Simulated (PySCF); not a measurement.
**M06-L/def2-SVP (core potential) run of C2H3I (SMILES C=CI)**

Aim: the energy change on altering one bond length of C2H3I at M06-L/def2-SVP (core potential), from 2 runs. Input form: a Python script.

The calculation is run with PySCF 2.14.0.

4 further runs of the same task are left out: 4 set aside as unsound or not needed. Runs told in other sessions of the task aren't counted.

## Step 1: Starting point

The species is C2H3I (6 atoms), meant as a singlet with charge 0. As SMILES, `C=CI`. The shape is that of a GFN2-xTB optimisation.

Bond lengths: C1–C2 1.314 Å, C2–I3 2.108 Å, C1–H4 1.077 Å, C1–H5 1.078 Å, C2–H6 1.077 Å. Angles: C1–C2–I3 123.3°, C1–C2–H6 124.0°, I3–C2–H6 112.7°, C2–C1–H4 122.8°, C2–C1–H5 120.5°, H4–C1–H5 116.7°.

## Step 2: The energy at M06-L/def2-SVP (core potential)

Contents of input.py:

```python
# C=CI
from pyscf import gto, dft

mol = gto.M(
    atom='''
C   -0.623630   0.074510  -0.453950
C    0.367050   0.159830   0.405510
I    1.855940  -1.318090   0.606980
H   -0.746580  -0.761190  -1.121300
H   -1.360720   0.858360  -0.517770
H    0.507930   0.986570   1.080530
''',
    max_memory=1860,
    basis='def2-svp',
    spin=0,
    ecp={'I': 'def2-svp'},
    verbose=4,
)

myscf = dft.RKS(mol)
myscf.xc = 'm06-l'
myscf.grids.level = 5
myscf.conv_tol = 1e-10
myscf.kernel()
if not myscf.converged:
    myscf = myscf.newton().run(myscf.mo_coeff, myscf.mo_occ)

etot = myscf.e_tot
print('Final energy', etot)
```

Started as:

```bash
OMP_NUM_THREADS=1 python input.py
```

Output:

```text
PySCF version 2.14.0

[INPUT] num. atoms = 6
[INPUT] num. electrons = 40
[INPUT] charge = 0
[INPUT] spin (= nelec alpha-beta = 2S) = 0
[INPUT] symmetry False subgroup None
[INPUT] Mole.unit = angstrom
[INPUT] Symbol           X                Y                Z      unit          X                Y                Z       unit  Magmom
[INPUT]  1 C     -0.623630000000   0.074510000000  -0.453950000000 AA   -1.178489903063   0.140803493541  -0.857841174246 Bohr   0.0
[INPUT]  2 C      0.367050000000   0.159830000000   0.405510000000 AA    0.693623974022   0.302034926489   0.766302840772 Bohr   0.0
[INPUT]  3 I      1.855940000000  -1.318090000000   0.606980000000 AA    3.507218303625  -2.490829107528   1.147025963089 Bohr   0.0
[INPUT]  4 H     -0.746580000000  -0.761190000000  -1.121300000000 AA   -1.410831730078  -1.438440628758  -2.118949903475 Bohr   0.0
[INPUT]  5 H     -1.360720000000   0.858360000000  -0.517770000000 AA   -2.571388132218   1.622065316282  -0.978443495516 Bohr   0.0
[INPUT]  6 H      0.507930000000   0.986570000000   1.080530000000 AA    0.959848590450   1.864347102712   2.041905769376 Bohr   0.0

nuclear repulsion = 104.687587630667
number of shells = 31
number of NR pGTOs = 130
number of NR cGTOs = 69
basis = def2-svp
ecp = {'I': 'def2-svp'}

******** <class 'pyscf.dft.rks.RKS'> ********
method = RKS
initial guess = minao
damping factor = 0
level_shift factor = 0
DIIS = <class 'pyscf.scf.diis.CDIIS'>
diis_start_cycle = 1
diis_space = 8
diis_damp = 0
SCF conv_tol = 1e-10
SCF conv_tol_grad = None
SCF max_cycles = 50
direct_scf = True
direct_scf_tol = 1e-13
XC library pyscf.dft.libxc version 7.0.0
    S. Lehtola, C. Steigemann, M. J.T. Oliveira, and M. A.L. Marques.,  SoftwareX 7, 1–5 (2018)
XC functionals = m06-l
    Y. Zhao and D. G. Truhlar.,  Theor. Chem. Acc. 120, 215 (2008)
radial grids:
    Treutler-Ahlrichs [JCP 102, 346 (1995); DOI:10.1063/1.469408] (M4) radial grids

becke partition: Becke, JCP 88, 2547 (1988); DOI:10.1063/1.454033
pruning grids: <function nwchem_prune>
grids dens level: 5
symmetrized grids: False
atomic radii adjust function: <function treutler_atomic_radii_adjust>
small_rho_cutoff = 0
Set gradient conv threshold to 1e-05
Initial guess from minao.
tot grids = 203400
init E= -344.838109500446
  HOMO = -0.712631546589558  LUMO = -0.653323256397531  gap/eV = 1.61386
cycle= 1 E= -373.386225041808  delta_E= -28.5  |g|= 3.06  |ddm|= 8.64
  HOMO = -0.0465542875318996  LUMO = 0.0608367972951331  gap/eV = 2.92226
cycle= 2 E= -364.129408601986  delta_E= 9.26  |g|= 4.89  |ddm|= 15.9
  HOMO = -0.0660140864922507  LUMO = 0.00910941022457123  gap/eV = 2.04421
cycle= 3 E= -375.103818513217  delta_E=  -11  |g|=  1.3  |ddm|= 14.7
  HOMO = -0.208029314587733  LUMO = -0.138907063913786  gap/eV = 1.88091
cycle= 4 E= -375.187007148873  delta_E= -0.0832  |g|= 1.35  |ddm|= 3.42
  HOMO = -0.206609887391444  LUMO = -0.0300345874758194  gap/eV = 4.80486
cycle= 5 E= -375.761116611378  delta_E= -0.574  |g|= 0.24  |ddm|= 1.51
  HOMO = -0.220892156526553  LUMO = -0.0591208854550999  gap/eV = 4.40202
cycle= 6 E= -375.747070051365  delta_E= 0.014  |g|= 0.341  |ddm|= 0.597
  HOMO = -0.224531469973298  LUMO = -0.0482650544098044  gap/eV = 4.79645
cycle= 7 E= -375.779679086259  delta_E= -0.0326  |g|= 0.0359  |ddm|= 0.343
  HOMO = -0.221286926560365  LUMO = -0.0458869877972545  gap/eV = 4.77288
cycle= 8 E= -375.7800071787  delta_E= -0.000328  |g|= 0.00525  |ddm|= 0.0436
  HOMO = -0.221779038863362  LUMO = -0.0461393809197929  gap/eV = 4.77940
cycle= 9 E= -375.780018994876  delta_E= -1.18e-05  |g|= 0.000822  |ddm|= 0.0108
  HOMO = -0.221810400750533  LUMO = -0.0461664230618357  gap/eV = 4.77952
cycle= 10 E= -375.78001923719  delta_E= -2.42e-07  |g|= 0.000233  |ddm|= 0.00191
  HOMO = -0.221797279165056  LUMO = -0.0461548723379783  gap/eV = 4.77947
cycle= 11 E= -375.78001925583  delta_E= -1.86e-08  |g|= 5.22e-05  |ddm|= 0.000525
  HOMO = -0.221797213396611  LUMO = -0.0461538254606711  gap/eV = 4.77950
cycle= 12 E= -375.780019256776  delta_E= -9.45e-10  |g|= 7.95e-06  |ddm|= 0.000114
  HOMO = -0.221797240167303  LUMO = -0.0461537173371873  gap/eV = 4.77950
cycle= 13 E= -375.780019256796  delta_E= -2.04e-11  |g|= 1.99e-06  |ddm|= 1.48e-05
  HOMO = -0.221797080586029  LUMO = -0.0461534869780539  gap/eV = 4.77951
Extra cycle  E= -375.780019256795  delta_E= 1.25e-12  |g|= 2.48e-06  |ddm|= 5.18e-06
converged SCF energy = -375.780019256795
Final energy -375.7800192567947
```

Wall time 25 s (1 thread of Arm Neoverse V1, shared host); peak memory 0.36 GiB.

## Step 3: The distorted shape at the same level

Contents of input.py:

```python
from pyscf import gto, dft

mol = gto.M(
    atom='''
C       -1.814719       1.256824      -0.615123
C       -0.824039       1.342144       0.244337
I        1.855940      -1.318090       0.606980
H       -1.937669       0.421124      -1.282473
H       -2.551809       2.040674      -0.678943
H       -0.683159       2.168884       0.919357
''',
    basis='def2-svp',
    verbose=3,
    ecp={'I': 'def2-svp'},
    max_memory=1860,
)

mf = dft.RKS(mol)
mf.xc = 'm06-l'
mf.conv_tol = 1e-10
mf.grids.level = 5
mf.kernel()
if not mf.converged:
    mf = mf.newton().run(mf.mo_coeff, mf.mo_occ)

energy = mf.e_tot
print('E(%s) = %.9f' % ('M06-L', energy))
```

Started as:

```bash
OMP_NUM_THREADS=1 python input.py
```

Output:

```text
converged SCF energy = -375.661787165501
E(M06-L) = -375.661787166
```

Run time: 42 s. Hardware: 1 thread of Arm Neoverse V1, shared host; peak memory 0.37 GiB.

## Step 4: Results

Level: M06-L/def2-SVP (core potential).

```
                                                         quantity          value
                                        first shape: total energy  -375.78002 Eh
                                       first shape: dipole moment         1.06 D
                                         first shape: HOMO energy       -6.04 eV
                                         first shape: LUMO energy       -1.26 eV
                                       first shape: HOMO–LUMO gap        4.78 eV
                                    distorted shape: total energy  -375.66179 Eh
                                   distorted shape: dipole moment         4.40 D
                                     distorted shape: HOMO energy       -5.91 eV
                                     distorted shape: LUMO energy       -5.69 eV
                                   distorted shape: HOMO–LUMO gap        0.22 eV
energy change with the C2–I3 bond stretched from 2.108 to 3.794 Å       3.217 eV
```

In words: One bond (distorted shape) is far stretched, which a spin-restricted single reference describes badly; a broken-symmetry solution may lie lower. With the C2–I3 bond stretched from 2.108 to 3.794 Å the energy rises by 3.22 eV (310 kJ/mol). The first shape isn't relaxed at this level, so the change isn't measured from a minimum. A restricted reference can't describe the breaking bond well at this length. Mulliken charges (first shape) run from -0.25 on C2 to +0.10 on H6; they depend strongly on the basis. Mulliken charges (distorted shape) run from -0.19 on I3 to +0.13 on H6.
